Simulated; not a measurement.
# C₂H₄ClSi radical: reading failed and doubtful runs

3 inputs were typed for C₂H₄ClSi radical. Each is run as it stands; the log then has to tell whether the result can be used.

The runs use an electronic-structure code, Gaussian basis; the settings change from run to run.

## (1) The relaxed structure

The structure was relaxed beforehand with PBE0-D4 in a triple-zeta def2 set.

SMILES `C=C[SiH]Cl`, 8 atoms, charge 0, spin multiplicity 2.

Atoms are counted from 1 here; the program's logs count them from 0.

Bond lengths: C1–C2 1.335 Å, C1–H5 1.087 Å, C1–H6 1.086 Å, C2–Si3 1.841 Å, C2–H7 1.088 Å, Si3–Cl4 2.059 Å, Si3–H8 1.489 Å. Angles: C2–C1–H5 121.9°, C2–C1–H6 122.0°, H5–C1–H6 116.1°, C1–C2–Si3 122.0°, C1–C2–H7 119.1°, Si3–C2–H7 118.7°, C2–Si3–Cl4 111.3°, C2–Si3–H8 111.0°, Cl4–Si3–H8 109.0°.

## (2) Input 1

Contents of in.yaml:

```yaml
crystal:
  periodic: [false, false, false]
  atoms:
    - {symbol: C, position_ang: [0.628526, -0.066651, 0.155419]}
    - {symbol: C, position_ang: [0.628526, -0.066651, 0.105419]}
    - {symbol: Si, position_ang: [-0.903645, -0.642571, 0.947130]}
    - {symbol: Cl, position_ang: [-1.031598, -2.697935, 0.941341]}
    - {symbol: H, position_ang: [-0.256920, 1.588171, -0.880595]}
    - {symbol: H, position_ang: [1.563892, 1.404865, -1.102498]}
    - {symbol: H, position_ang: [1.561275, -0.591005, 0.301565]}
    - {symbol: H, position_ang: [-2.116341, -0.079115, 0.291527]}
basis:
  gaussian: {orbitals: def2-TZVP}
magnetization: {spin_polarized: true, initial_magnetization: 1}
hamiltonian: {xc: {name: B2GP-PLYP}, pseudopotentials: {relativity: none}}
accuracy: high
output: {forces: true}
```

The run is started by

```
dft run in.yaml --threads 4 --pin off --events-out ev --progress --plain --max-ram 10444MiB
```

What it wrote:

```text
Functional definition: B2GP-PLYP
  name "B2GP-PLYP"
  cite "Karton, Tarnopolsky, Lamère, Schatz & Martin, J. Phys. Chem. A 112, 12868 (2008) doi:10.1021/jp801805p"
  cite "Becke, Phys. Rev. A 38, 3098 (1988) doi:10.1103/PhysRevA.38.3098"
  cite "Lee, Yang & Parr, Phys. Rev. B 37, 785 (1988) doi:10.1103/PhysRevB.37.785"
  parameter a = 0.65
  parameter c = 0.36
  exchange = (1 - a)*b88_x + a*exact_x
  correlation = (1 - c)*lyp_c + c*(mp2_os + mp2_ss)
2443 factors; integrals over basis functions are off by at most 4.2e-9 eV
mean field evaluation 1: about -14741.5803 eV, gradient 1.1e2 eV
mean field evaluation 2: about -14743.0022 eV, gradient 1.1e2 eV
mean field evaluation 4: about -14764.5848 eV, gradient 3.3e1 eV
mean field evaluation 8: about -14772.8813 eV, gradient 1.5e0 eV
mean field evaluation 16: about -14773.1757 eV, gradient 2.5e-1 eV
mean field evaluation 32: about -14773.1810 eV, gradient 2.9e-2 eV
mean field evaluation 64: about -14772.9596 eV, gradient 1.1e0 eV
mean field -14773.18101887 eV, -542.9043888215 hartree, gradient 3.8e-8 eV, S^2 0.951483; 5 other end points of the search recorded, 1 dependent functions left out
12 core orbitals not correlated, not the lowest: weight in the atoms' cores, before any rotation towards them, 0.574 or more for the frozen orbitals, at most 0.132 for the correlated occupied ones
reference -14773.18103859 eV, -542.9043895463 hartree; 12, 11 occupied and 135, 136 virtual orbitals, 2443 factors
second order -13.61233640 eV of doubles, -0.00000000 eV of singles
the calculation of the forces begins
Total energy: -14778.08147969 eV, -543.0844774353 hartree
Atom 0 at     0.628526    -0.066651     0.155419 Å, force   -60.232083   -11.837540 195966.479406 eV/Å
Atom 1 at     0.628526    -0.066651     0.105419 Å, force    55.485052    26.452517 -195971.581293 eV/Å
Atom 2 at    -0.903645    -0.642571     0.947130 Å, force    -6.816078    -2.737359     4.650116 eV/Å
Atom 3 at    -1.031598    -2.697935     0.941341 Å, force    -0.060463     0.768662    -0.421080 eV/Å
Atom 4 at    -0.256920     1.588171    -0.880595 Å, force     1.150499    -2.253932     0.564720 eV/Å
Atom 5 at     1.563892     1.404865    -1.102498 Å, force    -1.000219    -0.489178    -0.277383 eV/Å
Atom 6 at     1.561275    -0.591005     0.301565 Å, force    11.832890    -9.060921     0.631083 eV/Å
Atom 7 at    -2.116341    -0.079115     0.291527 Å, force    -0.359598    -0.842250    -0.045568 eV/Å
Dipole moment:    -0.585438    -0.411230     0.475370 e Å
```

Run time: 81 s. Hardware: 4 threads of Intel Xeon Platinum 8175M at 2.50GHz, shared host; peak memory 1.1 GiB.

Diagnosis: It ended without an error, which proves nothing about the input. One atom was put on top of another. The shortest distance is 0.05 Å (C1–C2), against 1.09 Å in the relaxed molecule. Its energy is no property of the relaxed molecule. Fix: restore the atom's position.

## (3) Input 2

Contents of in.yaml:

```yaml
crystal:
  periodic: [false, false, false]
  atoms:
    - {symbol: C, position_ang: [1.419556, 1.667309, -0.979258]}
    - {symbol: C, position_ang: [1.483980, -0.028664, 0.312287]}
    - {symbol: Si, position_ang: [-1.738252, -1.187606, 1.757066]}
    - {symbol: Cl, position_ang: [-2.138770, -5.139861, 2.047199]}
    - {symbol: H, position_ang: [-0.494439, 2.940212, -1.598336]}
    - {symbol: H, position_ang: [2.827054, 2.542360, -1.951769]}
    - {symbol: H, position_ang: [2.760838, -1.113687, 0.421660]}
    - {symbol: H, position_ang: [-4.284391, -0.048953, 0.498104]}
basis:
  gaussian: {orbitals: aug-cc-pVTZ, point_charges: [{charge: 1.00, position_ang: [4.136, 0.230, 0.989]}]}
magnetization: {spin_polarized: true, initial_magnetization: 1}
hamiltonian: {xc: {name: rPW86-PBE}, dispersion: rvv10}
scf: {lower_state_search: light}
output: {forces: true}
```

Same command.

What it wrote:

```text
Functional definition: rPW86-PBE+rVV10
  name "rPW86-PBE+rVV10"
  cite "Murray, Lee & Langreth, J. Chem. Theory Comput. 5, 2754 (2009) doi:10.1021/ct900365q"
  cite "Perdew, Burke & Ernzerhof, Phys. Rev. Lett. 77, 3865 (1996) doi:10.1103/PhysRevLett.77.3865"
  cite "Vydrov & Van Voorhis, J. Chem. Phys. 133, 244103 (2010) doi:10.1063/1.3521275"
  cite "Sabatini, Gorni & de Gironcoli, Phys. Rev. B 87, 041108(R) (2013) doi:10.1103/PhysRevB.87.041108"
  parent "pbe"
  exchange = rpw86_x
  correlation = pbe_c + rvv10(6.3, 0.0093)
1328 factors; their error is unknown
mean field evaluation 1: about -22383.2812 eV, gradient 1.0e2 eV
mean field evaluation 2: about -21667.9116 eV, gradient 1.9e2 eV
mean field evaluation 4: about -21946.5802 eV, gradient 2.0e2 eV
mean field evaluation 8: about -22529.2118 eV, gradient 2.0e1 eV
mean field evaluation 16: about -22538.0989 eV, gradient 5.1e-1 eV
mean field evaluation 32: about -22537.9662 eV, gradient 3.5e0 eV
mean field evaluation 64: about -22455.2757 eV, gradient 7.2e1 eV
mean field evaluation 96: about -22538.1009 eV, gradient 4.3e-3 eV
mean field evaluation 128: about -22538.1065 eV, gradient 1.0e0 eV
Error: SIGTERM received: run cancelled behind 130 evaluations of the mean field
```

Run time: 91 s. Hardware: 4 threads of Intel Xeon Platinum 8175M at 2.50GHz, shared host.

Diagnosis: The run hit its time limit. The coordinates are in bohr but typed as ångström. The shortest distance is 1.68 Å (C2–H7), against 1.09 Å in the relaxed molecule. Cure: take the coordinates from the file in ångström, and remove the point charge.

## (4) Input 3

Contents of in.yaml:

```yaml
crystal:
  periodic: [false, false, false]
  atoms:
    - {symbol: C, position_ang: [0.388206, 0.718929, -0.395812]}
    - {symbol: C, position_ang: [0.377116, -0.046656, 0.063252]}
    - {symbol: Si, position_ang: [-0.632551, -0.385543, 0.662991]}
    - {symbol: Cl, position_ang: [-0.722119, -1.618761, 0.564804]}
    - {symbol: H, position_ang: [-0.154152, 1.111719, -0.528357]}
    - {symbol: H, position_ang: [0.938335, 0.842919, -0.771749]}
    - {symbol: H, position_ang: [0.936765, -0.354603, 0.180939]}
    - {symbol: H, position_ang: [-1.481439, -0.047469, 0.204069]}
basis:
  gaussian: {orbitals: cc-pVDZ, point_charges: [{charge: -1.00, position_ang: [4.185, 0.825, -0.942]}]}
magnetization: {spin_polarized: true, initial_magnetization: 1}
hamiltonian: {xc: {name: r2SCAN0}, dispersion: d4}
scf: {lower_state_search: off}
output: {forces: true}
```

Same command.

What it wrote:

```text
Functional definition: r2SCAN0
  name "r2SCAN0"
  cite "Bursch, Neugebauer, Ehlert & Grimme, J. Chem. Phys. 156, 134105 (2022) doi:10.1063/5.0086040"
  cite "Furness, Kaplan, Ning, Perdew & Sun, J. Phys. Chem. Lett. 11, 8208 (2020) doi:10.1021/acs.jpclett.0c02405"
  cite "Furness, Kaplan, Ning, Perdew & Sun, J. Phys. Chem. Lett. 11, 9248 (2020) doi:10.1021/acs.jpclett.0c03077"
  parent r2scan
  parameter a = 0.25
  parameter k0 = 0.174
  parameter k1 = 0.065
  parameter a1 = 4.9479
  exchange = (1 - a)*r2scan_x(k0 = k0, k1 = k1, a1 = a1) + a*exact_x
  correlation = r2scan_c
these checks for a lower state are left out or cut short: stability, starts, cluster_reference, orbital_swaps, neighbouring_geometries, increment
814 factors; integrals over basis functions are off by at most 3.3e-4 eV
mean field evaluation 1: about -22417.0687 eV, gradient 7.9e1 eV
mean field evaluation 2: about -22325.2239 eV, gradient 1.5e2 eV
mean field evaluation 4: about -22447.3979 eV, gradient 7.3e0 eV
mean field evaluation 8: about -22448.1741 eV, gradient 1.1e0 eV
mean field evaluation 16: about -22448.1860 eV, gradient 2.0e-3 eV
mean field -22448.18603033 eV, -824.9556206877 hartree, gradient 7.7e-6 eV, S^2 0.752654; 0 other end points of the search recorded, 0 dependent functions left out
the calculation of the forces begins
reference -22448.18603763 eV, -824.9556209560 hartree; 24, 23 occupied and 60, 61 virtual orbitals, 814 factors
Total energy: -22448.23515041 eV, -824.9574258174 hartree
Atom 0 at     0.388206     0.718929    -0.395812 Å, force     1.442099    46.827510   -18.802615 eV/Å
Atom 1 at     0.377116    -0.046656     0.063252 Å, force    -4.664623   -35.537460    17.733701 eV/Å
Atom 2 at    -0.632551    -0.385543     0.662991 Å, force   -20.154456    97.927672    49.328150 eV/Å
Atom 3 at    -0.722119    -1.618761     0.564804 Å, force   -11.970154  -134.119578    -7.299000 eV/Å
Atom 4 at    -0.154152     1.111719    -0.528357 Å, force   -41.640729    31.926571   -10.119227 eV/Å
Atom 5 at     0.938335     0.842919    -0.771749 Å, force    44.111851    12.620064   -30.281779 eV/Å
Atom 6 at     0.936765    -0.354603     0.180939 Å, force    54.949440   -30.893625    10.348547 eV/Å
Atom 7 at    -1.481439    -0.047469     0.204069 Å, force   -21.911116    11.299367   -10.932076 eV/Å
Dipole moment:     0.480867    -0.061603    -0.362716 e Å
Checks for a lower state left out: stability, starts, cluster_reference, orbital_swaps, neighbouring_geometries, increment
```

Run time: 2.1 s. Hardware: 4 threads of Intel Xeon Platinum 8175M at 2.50GHz, shared host.

What is wrong: It ended without an error, which proves nothing about the input. The geometry is squeezed well below its size. The shortest distance is 0.65 Å (C2–H7), against 1.09 Å in the relaxed molecule. Its energy is no property of the relaxed molecule. To mend it, use the relaxed coordinates, and remove the point charge.

## (5) How the tries ended

```
input                  level      ended                                              cause   time
    1    B2GP-PLYP/def2-TZVP  converged                 one atom was put on top of another   81 s
    2  rPW86-PBE/aug-cc-pVTZ    timeout  the coordinates are in bohr but typed as ångström   91 s
    3        r2SCAN0/cc-pVDZ  converged       the geometry is squeezed well below its size  2.1 s
```

In words: 2 converged, 1 timeout. The dangerous case is the input that converges on a wrong geometry, charge, spin, basis or grid: often only a look at the input shows it.
